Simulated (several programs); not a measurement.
## YVO4 (I4_1/amd): methods side by side

Measured values to be reproduced:
- volume: 13.28 Å³ an atom (from the lattice constants; a; 293 K; “Phonon Dispersion Relation, High-Pressure Phase Stability and Thermal Expansion in YVO4”; 2019; arxiv:1902.08004)

A 12-atom cell of YVO4 started from a crystallographic database, relaxed with r2SCAN in the unnamed code, was computed with several methods. The symmetry is I4_1/amd (No. 141, tetragonal); conventional cell a = 7.128 Å, c = 6.284 Å, 13.31 Å³ an atom. Around Y lie 8 O at 2.30–2.43 Å; around V lie 4 O at 1.71 Å; around O lie 1 V at 1.71 Å and 2 Y at 2.30–2.43 Å. No spin polarisation and no zero-point or thermal motion.

```cif
data_structure
_symmetry_space_group_name_H-M 'I4_1/amd:1'
_symmetry_Int_Tables_number 141
_cell_length_a 7.1285
_cell_length_b 7.1285
_cell_length_c 6.2841
_cell_angle_alpha 90.000
_cell_angle_beta 90.000
_cell_angle_gamma 90.000
_cell_volume 319.33
loop_
_atom_site_label
_atom_site_type_symbol
_atom_site_symmetry_multiplicity
_atom_site_Wyckoff_symbol
_atom_site_fract_x
_atom_site_fract_y
_atom_site_fract_z
_atom_site_occupancy
Y1 Y 4 a 0.00000 0.00000 0.00000 1
V1 V 4 b 0.00000 0.00000 0.50000 1
O1 O 16 h 0.00000 0.18404 0.32636 1
```

Gaps and times are for a single point on this cell; volume and bulk modulus come from each method's own relaxation or energy curve at fixed shape, which is too stiff where a cell has free coordinates or axes. Times are rough, from shared hosts (Arm Neoverse V1; Intel Xeon 6975P-C). Each method has its own mesh and cell size. A double dagger marks a value from a curve with shape and coordinates held. Gaps from k meshes are read at a limited set of points (mesh, symmetry points, PBE's band edges), so each method's own least gap may be somewhat smaller. Minimal bases can be far off for gaps. Times of the plane-wave ladder aren't listed, since it ran on unlike processors and cards. GLLB-SC's gap includes the derivative discontinuity. d marks a direct gap, i an indirect one (no mark: not told apart), a dash a value that wasn't computed or didn't pass its checks.

| method | kind | gap (eV) | own volume (Å³/atom) | bulk modulus (GPa) | atoms computed | processor time |
| --- | --- | --- | --- | --- | --- | --- |
| PBEsol | semilocal | – | 13.14 | – | 12 | – |
| light PBE (260 eV and a coarse mesh) | light plane-wave | 3.01 d | – | – | 12 | 2 s |
| PBE | semilocal | 2.97 d | 13.59 | 165‡ | 12 | – |
| LDA | semilocal | 2.87 d | 12.76 | – | 12 | – |
| r2SCAN | semilocal | 3.34 d | 13.31 | 181‡ | 12 | – |
| PBE/SZV (CP2K) | small basis | 2.34 d | 13.79‡ | 172‡ | 12 | – |
| GLLB-SC (GPAW) | model potential | 4.95 | – | – | 12 | – |
| PBE/DZVP (CP2K) | small basis | 2.92 d | 13.62‡ | 167‡ | 12 | – |
| PBE+SOC | semilocal | 2.97 d | – | – | 12 | – |
| HSE06 | hybrid | 4.49 d | – | – | 12 | – |
| PBE0 | hybrid | 5.26 d | – | – | 12 | – |
| DDH-PBE0 | hybrid | 5.13 d | – | – | 12 | – |
| r2SCAN0 | hybrid | 5.55 d | – | – | 12 | – |

Against HSE06 (4.49 eV) and with closed or daggered gaps left aside, the nearest gap at the points sampled is that of GLLB-SC (GPAW) (+0.46 eV) and the farthest that of PBE/SZV (CP2K) (-2.15 eV). HSE06 is only a yardstick of convenience: for gaps this wide it usually falls short of measured ones, so a larger value can be the better one.

Volumes against r2SCAN's: PBEsol -1.3 %, PBE +2.2 %, LDA -4.1 %.

Comparison with experiment:
- Volume, measured 13.28 Å³ an atom: PBEsol -1.1 %, PBE +2.4 %, LDA -3.9 %, r2SCAN +0.2 %.
The calculations are for a static lattice; samples hold vibrations, temperature and, in optical gaps, excitons. A measured value is shown where most reports agree with it, and only for the quantities listed.

Only the rows marked +SOC include spin-orbit coupling.
